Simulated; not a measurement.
Debugging a convergence test of the k-point mesh of Sc2CO, space group R-3m (the DFT code, driven from Python).

The cells in order, each with its output:

**Cell 1**
```python
import dft as az
from tabulate import tabulate
```

**Cell 2**
```python
crystal = (
    az.Lattice.of([1.621389, 0.936109, 5.290064], [-1.621389, 0.936109, 5.290064], [0.0, -1.872219, 5.290064])
    .atom("Sc", [0.246414, 0.246414, 0.246414])
    .atom("Sc", [0.753586, 0.753586, 0.753586])
    .atom("C", [0.5, 0.5, 0.5])
    .atom("O", [0.0, 0.0, 0.0])
)
```

**Cell 3**
```python
len(crystal.resolved().sites)
```
Output:
```text
4
```

**Cell 4**
```python
calc = (
    crystal.calculation()
    .functional("pbesol")
    .occupations("fixed")
    .scf(tolerance=1e-10)
    .stress()
)
```

**Cell 5**
```python
rows = []
for value in [0.9, 0.7, 0.55, 0.45, 0.35]:
    rep = calc.kpoints(spacing=value).run(threads=1).report
    rows.append((value, rep["free_energy_ev"] / len(rep["lattice"]["sites"]), rep["n_iterations"], sum(rep["stress_gpa"][i][i] for i in range(3)) / 3, rep["n_kpoints"]))
```
Output:
```text
DeckWarning: basis.ecutwfc = 420 eV, auto-derived from the records' recommended cutoffs: set by Sc (normal level)
RunWarning: iter 2: σ=0 fill of 16 bands saw a band overlap (occupied 12.2545 eV > unoccupied 12.2071 eV) — on an unconverged iterate often a transient of an unconverged empty band; one that stands at the close is told there (band_overlap_at_count); if the run fails to converge, the spectrum is likely genuinely [...]
RunWarning: the bands overlap at the fill by count (16 filled at each k-point of a channel): the highest filled level, 12.148179 eV at k-index 0, stands 0.4189 eV over the lowest empty one, 11.729249 eV at k-index 6, so that a fill of the lowest levels lies lower and no gap is reported. A metal, or a carrier in a [...]
```

**Cell 6**
```python
print(tabulate(rows, headers=["spacing (1/A)", "F/atom (eV)", "iterations", "P (GPa)", "k-points"], floatfmt=".4f", tablefmt="github"))
```
Output:
```text
|   spacing (1/A) |   F/atom (eV) |   iterations |   P (GPa) |   k-points |
|-----------------|---------------|--------------|-----------|------------|
|          0.9000 |    -1258.8469 |            9 |   -3.4475 |          6 |
|          0.7000 |    -1258.8870 |            9 |   -4.2923 |         13 |
|          0.5500 |    -1258.8989 |            9 |   -4.5832 |         19 |
|          0.4500 |    -1258.9035 |            9 |   -4.7187 |         32 |
|          0.3500 |    -1258.9056 |            9 |   -4.7858 |         44 |
```

**Cell 7**
```python
for row in rows[:-1]:
    shift = 1000 * (row[1] - rows[-1][1])
    print(f"{row[0]}: {shift:+.2f} meV/atom" + ("  (within 2 meV)" if abs(shift) < 2 else ""))
```
Output:
```text
0.9: +58.76 meV/atom
0.7: +18.62 meV/atom
0.55: +6.76 meV/atom
0.45: +2.08 meV/atom
```

No error stopped it. What is wrong with the input all the same?

The fault: fixed occupations, though the bands overlap at this level of theory. The change:

```diff
--- before
+++ after
@@
     .functional("pbesol")
-    .occupations("fixed")
+    .occupations("fermi_dirac", width=0.05)
     .scf(tolerance=1e-10)
```

Notebook, run cell by cell (the value of a cell's last expression is shown):

(earlier cells as before)

In [4]:
```python
calc = (
    crystal.calculation()
    .functional("pbesol")
    .occupations("fermi_dirac", width=0.05)
    .scf(tolerance=1e-10)
    .stress()
)
```

In [5]:
```python
rows = []
for value in [0.9, 0.7, 0.55, 0.45, 0.35]:
    rep = calc.kpoints(spacing=value).run(threads=1).report
    rows.append((value, rep["free_energy_ev"] / len(rep["lattice"]["sites"]), rep["n_iterations"], sum(rep["stress_gpa"][i][i] for i in range(3)) / 3, rep["n_kpoints"]))
```
```text
DeckWarning: basis.ecutwfc = 420 eV, auto-derived from the records' recommended cutoffs: set by Sc (normal level)
```

In [6]:
```python
print(tabulate(rows, headers=["spacing (1/A)", "F/atom (eV)", "iterations", "P (GPa)", "k-points"], floatfmt=".4f", tablefmt="github"))
```
```text
|   spacing (1/A) |   F/atom (eV) |   iterations |   P (GPa) |   k-points |
|-----------------|---------------|--------------|-----------|------------|
|          0.9000 |    -1258.8499 |            8 |   -3.8100 |          6 |
|          0.7000 |    -1258.8945 |            8 |   -4.7681 |         13 |
|          0.5500 |    -1258.9016 |            8 |   -4.8145 |         19 |
|          0.4500 |    -1258.9060 |            8 |   -4.8750 |         32 |
|          0.3500 |    -1258.9075 |            8 |   -4.9448 |         44 |
```

In [7]:
```python
for row in rows[:-1]:
    shift = 1000 * (row[1] - rows[-1][1])
    print(f"{row[0]}: {shift:+.2f} meV/atom" + ("  (within 2 meV)" if abs(shift) < 2 else ""))
```
```text
0.9: +57.66 meV/atom
0.7: +13.06 meV/atom
0.55: +5.91 meV/atom
0.45: +1.49 meV/atom  (within 2 meV)
```

Notes:
- No spin polarisation was allowed.
- Pressure is positive in compression.
- The structure comes from a database of computed cells and needn't be a stable or known phase.
- Warnings are shown shortened and without file and line.
- Shifts are counted from the finest mesh, which is itself no proven limit.
- The whole script took 6.2 s on 1 thread of Arm Neoverse V2, on a shared host, peak memory 0.4 GiB.
